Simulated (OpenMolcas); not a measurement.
# A workflow on C3H10Si (trimethylsilane), part 3 of 3

OpenMolcas 26.06. The steps go on from the part before.

### 6 The energy along one coordinate at MC-PDFT[tPBE](2,2)/ANO-RCC-VDZP (DKH2, RICD fitting) (run 5)

Contents of step5.input:

```
* C3H10Si MC-PDFT
>>> COPY $CurrDir/step2.RasOrb $Project.RasOrb
>>> ForEach K in (1, 2, 3, 4, 5, 6, 7, 8, 9)
&GATEWAY
Coord
$CurrDir/point$K.xyz
Basis
ANO-RCC-VDZP
Group
NoSym
RICD
&SEWARD
&RASSCF
FileOrb
$Project.RasOrb
Spin
1
Nactel
2 0 0
Inactive
20
Ras2
2
OrbListing
Nothing
OrbAppear
Compact
&MCPDFT
KSDFT
T:PBE
>>> EndDo
```

Command:

```console
export MOLCAS_MEM=1860
pymolcas step5.input > step5.log
```

The program printed:

```text
--- Start Module: gateway ---

                                              &GATEWAY

                       available to each process: 1.9 GB of memory, 1 thread

++    Symmetry information:
      ---------------------

                    Character Table for C1

                             E
                    a        1  x, y, xy, Rz, z, xz, Ry, yz, Rx, I
--

++    Basis set information:
      ----------------------

      Basis set label: C.ANO-RCC...3S2P1D.

      Electronic valence basis set:
      ------------------
      Associated Effective Charge   6.000000 au
      Associated Actual Charge      6.000000 au
      Nuclear Model: Point charge

      Shell  nPrim  nBasis  Cartesian Spherical Contaminant
         s      14       3        X
         p       9       2        X
         d       4       1                 X

      Basis set label: SI.ANO-RCC...4S3P1D.

      Electronic valence basis set:
      ------------------
      Associated Effective Charge  14.000000 au
      Associated Actual Charge     14.000000 au
      Nuclear Model: Point charge

      Shell  nPrim  nBasis  Cartesian Spherical Contaminant
         s      17       4        X
         p      12       3        X
         d       5       1                 X

      Basis set label: C.ANO-RCC...3S2P1D.

      Electronic valence basis set:
      ------------------
      Associated Effective Charge   6.000000 au
      Associated Actual Charge      6.000000 au
      Nuclear Model: Point charge

      Shell  nPrim  nBasis  Cartesian Spherical Contaminant
         s      14       3        X
         p       9       2        X
         d       4       1                 X

      Basis set label: H.ANO-RCC...2S1P.

      Electronic valence basis set:
      ------------------
      Associated Effective Charge   1.000000 au
      Associated Actual Charge      1.000000 au
      Nuclear Model: Point charge

      Shell  nPrim  nBasis  Cartesian Spherical Contaminant
         s       8       2        X
         p       4       1        X
--

++    Molecular structure info:
      -------------------------

                    ************************************************
                    **** Cartesian Coordinates / bohr, angstrom ****
                    ************************************************

     Center  Label                x              y              z                     x              y              z
        1      C1              -1.691156       1.838212      -1.699795             -0.894921       0.972740      -0.899493
        2      SI2             -0.640239      -0.027590       0.659325             -0.338800      -0.014600       0.348900
        3      C3               2.342127       1.292762       2.036747              1.239400       0.684100       1.077800
[... 10 lines of this table left out ...]
       14      H14              0.551611      -4.560098       0.993996              0.291900      -2.413100       0.526000

                    ***************************************
                    *    InterNuclear Distances / bohr    *
                    ***************************************

               1 C1            2 SI2           3 C3            4 C4            5 H5            6 H6
    1 C1       0.000000
    2 SI2      3.186078        0.000000
    3 C3       5.525091        3.540498        0.000000
    4 C4       5.525079        3.540437        5.812412        0.000000
[... 9 lines of this table left out ...]
   14 H14      7.295539        4.698525        6.208804        2.065273        7.769545        8.946920

               7 H7            8 H8            9 H9           10 H10          11 H11          12 H12
    7 H7       0.000000
    8 H8       6.670000        0.000000
    9 H9       5.668967        6.930718        0.000000
   10 H10      7.805031        5.711351        3.339391        0.000000
   11 H11      6.556449        5.711332        3.339506        3.337996        0.000000
   12 H12      6.553930        5.711842        8.133283        8.099967        9.235478        0.000000
   13 H13      5.667677        6.930691        5.954851        6.801746        8.133013        3.339478
   14 H14      7.804151        5.711196        6.802987        5.897811        8.100170        3.337933

              13 H13          14 H14
   13 H13      0.000000
   14 H14      3.339415        0.000000

                    *******************************************
                    *    InterNuclear Distances / angstrom    *
                    *******************************************

               1 C1            2 SI2           3 C3            4 C4            5 H5            6 H6
    1 C1       0.000000
    2 SI2      1.686000        0.000000
    3 C3       2.923752        1.873551        0.000000
    4 C4       2.923746        1.873518        3.075796        0.000000
[... 9 lines of this table left out ...]
   14 H14      3.860633        2.486353        3.285557        1.092895        4.111466        4.734506

[... 172 lines left out ...]
      Convergence after  9 iterations
[... 12 lines left out ...]
      conf/sym  11     Coeff  Weight
[... 14 lines left out ...]
      RASSCF energy for state  1                   -409.07761485
[... 47 lines left out ...]
      Dipole Moment (debye):
[... 114 lines left out ...]
      Wave function energy weight                0.00
[... 287 lines left out ...]
      Nuclear repulsion energy =  175.32352929
[... 89 lines left out ...]
      printout of CI-coefficients larger than  0.05 for root  1
[... 9 lines left out ...]
      *                                                    Final results                                                     *
[... 19 lines left out ...]
::    RASSCF root number  1 Total energy:   -409.09992762
[... 93 lines left out ...]
      Spin density orbitals for root   1 are written to the SPDORB.1 file
[... 117 lines left out ...]
      Total MCPDFT energy for state   1                                  -410.19640550
[... 304 lines left out ...]
      Convergence after 11 iterations
[... 12 lines left out ...]
      conf/sym  11     Coeff  Weight
[... 14 lines left out ...]
      RASSCF energy for state  1                   -409.09485332
[... 47 lines left out ...]
      Dipole Moment (debye):
[... 114 lines left out ...]
      Wave function energy weight                0.00
[... 288 lines left out ...]
      Nuclear repulsion energy =  166.35872034
[... 89 lines left out ...]
      printout of CI-coefficients larger than  0.05 for root  1
[... 9 lines left out ...]
      *                                                    Final results                                                     *
[... 19 lines left out ...]
::    RASSCF root number  1 Total energy:   -409.06841063
[... 93 lines left out ...]
      Spin density orbitals for root   1 are written to the SPDORB.1 file
[... 117 lines left out ...]
      Total MCPDFT energy for state   1                                  -410.15946197
[... 304 lines left out ...]
      Convergence after 11 iterations
[... 12 lines left out ...]
      conf/sym  11     Coeff  Weight
[... 14 lines left out ...]
      RASSCF energy for state  1                   -409.02875553
[... 47 lines left out ...]
      Dipole Moment (debye):
[... 114 lines left out ...]
      Wave function energy weight                0.00
[... 287 lines left out ...]
      Nuclear repulsion energy =  155.60484789
[... 89 lines left out ...]
      printout of CI-coefficients larger than  0.05 for root  1
[... 9 lines left out ...]
      *                                                    Final results                                                     *
[... 19 lines left out ...]
::    RASSCF root number  1 Total energy:   -408.99259594
[... 93 lines left out ...]
      Spin density orbitals for root   1 are written to the SPDORB.1 file
[... 117 lines left out ...]
      Total MCPDFT energy for state   1                                  -410.07225325
[... 304 lines left out ...]
      Convergence after  9 iterations
[... 12 lines left out ...]
      conf/sym  11     Coeff  Weight
[... 14 lines left out ...]
      RASSCF energy for state  1                   -408.97181303
[... 47 lines left out ...]
      Dipole Moment (debye):
[... 114 lines left out ...]
      Wave function energy weight                0.00
[... 287 lines left out ...]
      Nuclear repulsion energy =  145.64166612
[... 89 lines left out ...]
      printout of CI-coefficients larger than  0.05 for root  1
[... 9 lines left out ...]
      *                                                    Final results                                                     *
[... 19 lines left out ...]
::    RASSCF root number  1 Total energy:   -408.96448358
[... 93 lines left out ...]
      Spin density orbitals for root   1 are written to the SPDORB.1 file
[... 117 lines left out ...]
      Total MCPDFT energy for state   1                                  -410.03246028
[... 306 lines left out ...]
      Convergence after  7 iterations
[... 12 lines left out ...]
      conf/sym  11     Coeff  Weight
[... 14 lines left out ...]
      RASSCF energy for state  1                   -408.96331204
[... 47 lines left out ...]
      Dipole Moment (debye):
[... 26 lines left out ...]
      Total       -0.3044   0.6091  -0.5463  -0.5463   0.1016   0.1016   0.1010  -0.1458   0.1037   0.1030

                   H11      H12      H13      H14
      Nuclear      1.0000   1.0000   1.0000   1.0000
      Electronic  -0.8918  -0.8918  -0.8963  -0.8970

      Total        0.1082   0.1082   0.1037   0.1030
--

      Natural Bond Order analysis for root number:  1

++    Natural Bond Order analysis
      ---------------------------
      Based on LoProp computed density
      -------------------------------------------------------------------------------------
      Atom A       Atom B       Bond Order
      -------------------------------------------------------------------------------------
      NBO located      0.996 non-bonded electrons on atom C1
      NBO located      1.000 non-bonded electrons on atom SI2
      NBO located      1.000 non-bonded electrons on atom SI2
      NBO located      0.999 non-bonded electrons on atom SI2
      NBO located      0.999 non-bonded electrons on atom SI2
      NBO located      0.999 non-bonded electrons on atom SI2
      NBO located      0.997 non-bonded electrons on atom C3
      NBO located      0.997 non-bonded electrons on atom C4
      The remaining   17.576 electrons are to be considered as diffuse
--

--

      Average orbitals are written to the RASORB file
      Natural orbitals for root   1 are written to the RASORB.1 file
      Spin density orbitals for root   1 are written to the SPDORB.1 file

--- Stop Module: rasscf /rc=_RC_ALL_IS_WELL_ ---
--- Module rasscf spent 3 seconds ---

--- Start Module: mcpdft ---

                                              &MCPDFT

                       available to each process: 1.9 GB of memory, 1 thread

 ###############################################################################
 ###    WARNING: Deprecation warning: KSDF should be replaced                ###
 ###    with FUNC keyword                                                    ###
 ###############################################################################

++    Wave function specifications:
      -----------------------------

      Number of closed shell electrons          40
      Number of electrons in active shells       2
      Max number of holes in RAS1 space          0
      Max nr of electrons in RAS3 space          0
      Number of inactive orbitals               20
      Number of active orbitals                  2
      Number of secondary orbitals              88
      Spin quantum number                      0.0
      State symmetry                             1
      Number of CSFs                             3
      Number of RASSCF root(s) available         1
--

++    Orbital specifications:
      -----------------------

      Symmetry species                           1
                                                 a
      Frozen orbitals                            0
      Inactive orbitals                         20
      Active orbitals                            2
      RAS1 orbitals                              0
      RAS2 orbitals                              2
      RAS3 orbitals                              0
      Secondary orbitals                        88
      Deleted orbitals                           0
      Number of basis functions                110
--

++    MCPDFT specifications:
      ----------------------

      Cholesky decomposition                     On
      Type of calculation                        MC-PDFT
      On-Top Functional                          T:PBE
      Exchange scaling factor                    1.00
      Correlation scaling factor                 1.00
      Wave function energy weight                0.00
--

      Numerical integration parameters
      --------------------------------
      Radial quadrature type:                         MHL
      Size of radial grid:                            75
      Lebedev angular grid:                           29
      Angular grid pruned with the crowding factor:  3.00E+00
                                 and fading factor:  6.00E+00
      Screening threshold for integral computation:   1.00E-11
      Radial quadrature accuracy:                     1.00E-25
      Maximum batch size:                             128
      AO values are stored on disk

++    DFT functional specifications:
      ------------------------------
      Using Libxc version: 6.2.2
      Please cite the following reference:
      S. Lehtola, C. Steigemann, M. J.T. Oliveira, and M. A.L. Marques.,  SoftwareX 7, 1–5 (2018) doi:10.1016/j.softx.2017.11.002

      * Perdew, Burke & Ernzerhof
        - J. P. Perdew, K. Burke, and M. Ernzerhof.,  Phys. Rev. Lett. 77, 3865 (1996) doi:10.1103/PhysRevLett.77.3865
        - J. P. Perdew, K. Burke, and M. Ernzerhof.,  Phys. Rev. Lett. 78, 1396 (1997) doi:10.1103/PhysRevLett.78.1396
      * Perdew, Burke & Ernzerhof
        - J. P. Perdew, K. Burke, and M. Ernzerhof.,  Phys. Rev. Lett. 77, 3865 (1996) doi:10.1103/PhysRevLett.77.3865
        - J. P. Perdew, K. Burke, and M. Ernzerhof.,  Phys. Rev. Lett. 78, 1396 (1997) doi:10.1103/PhysRevLett.78.1396
--
   File JOBOLD not found -- use JOBIPH.
      The MO-coefficients are taken from the file:
      JOBIPH
 Reference MC-SCF energies taken from JOBIPH

++    MC-PDFT RESULTS, STATE 0001
      ---------------------------

      MCSCF reference energy                                             -408.96331204

      Integrated total density:                                                 42.000
      Integrated alpha density before functional transformation:                21.000
      Integrated  beta density before functional transformation:                21.000
      Integrated alpha density  after functional transformation:                21.994
      Integrated  beta density  after functional transformation:                20.006
      Integrated alpha tau     before functional transformation:                 0.000
      Integrated  beta tau     before functional transformation:                 0.000
      Integrated alpha tau      after functional transformation:                 0.000
      Integrated  beta tau      after functional transformation:                 0.000
      NOTE:
      Densities after transformation are intermediate quantities
      and should not be interpreted as real spin densities

      Exchange energy scaling factor                                          1.000000
      Correlation energy scaling factor                                       1.000000

      Integrated alpha exchange energy                                      -20.039780
      Integrated beta  exchange energy                                      -19.238260
      Integrated  correlation   energy                                       -1.365827

      Nuclear Repulsion energy                                            140.31506231
      CASSCF contribution energy                                         -369.38696995
      On-top energy                                                       -40.64386728

      Total MCPDFT energy for state   1                                  -410.03083723
--

::    MCPDFT root number  1 Total energy:   -410.03083723

--- Stop Module: mcpdft /rc=_RC_ALL_IS_WELL_ ---
--- Module mcpdft spent 3 seconds ---

>>> END FOREACH

.##################.
.# Happy landing! #.
.##################.

    Timing: Wall=104.18 User=97.84 System=6.00
```

It took 1.7 min on 1 thread of Intel Xeon 6975P-C (Granite Rapids), shared host; peak memory 0.085 GiB.

The scan, from its lowest point:

```csv
Si2–C1 (Å),energy (kJ/mol)
1.686,47.7
1.874,0.0
2.061,20.1
2.342,97.0
2.717,212.1
3.185,326.0
3.747,401.2
4.497,430.4
5.621,434.7
```

### 7 Outcome

The summary covers parts 1 to 3.

| quantity | value |
| --- | --- |
| run 1, HF/ANO-RCC-MB: total energy | -408.83065 Eh |
| run 1, HF/ANO-RCC-MB: dipole moment | 0.44 D |
| run 1, HF/ANO-RCC-MB: HOMO energy | -12.79 eV |
| run 1, HF/ANO-RCC-MB: LUMO energy | 8.97 eV |
| run 1, HF/ANO-RCC-MB: HOMO–LUMO gap | 21.76 eV |
| run 2, CASSCF(2,2)/ANO-RCC-VDZP: total energy | -409.09992 Eh |
| run 2, CASSCF(2,2)/ANO-RCC-VDZP: dipole moment (CASSCF density) | 0.56 D |
| run 3, CASPT2(2,2)/ANO-RCC-VDZP: lowest energy of the scan | -409.64690 Eh |
| run 4, SC-NEVPT2(2,2)/ANO-RCC-VDZP: lowest energy of the scan | -409.64315 Eh |
| run 5, MC-PDFT[tPBE](2,2)/ANO-RCC-VDZP: lowest energy of the scan | -410.19641 Eh |

Mulliken charges (run 2, CASSCF(2,2)/ANO-RCC-VDZP) run from -0.18 on H8 to +0.85 on Si2; they depend strongly on the basis.
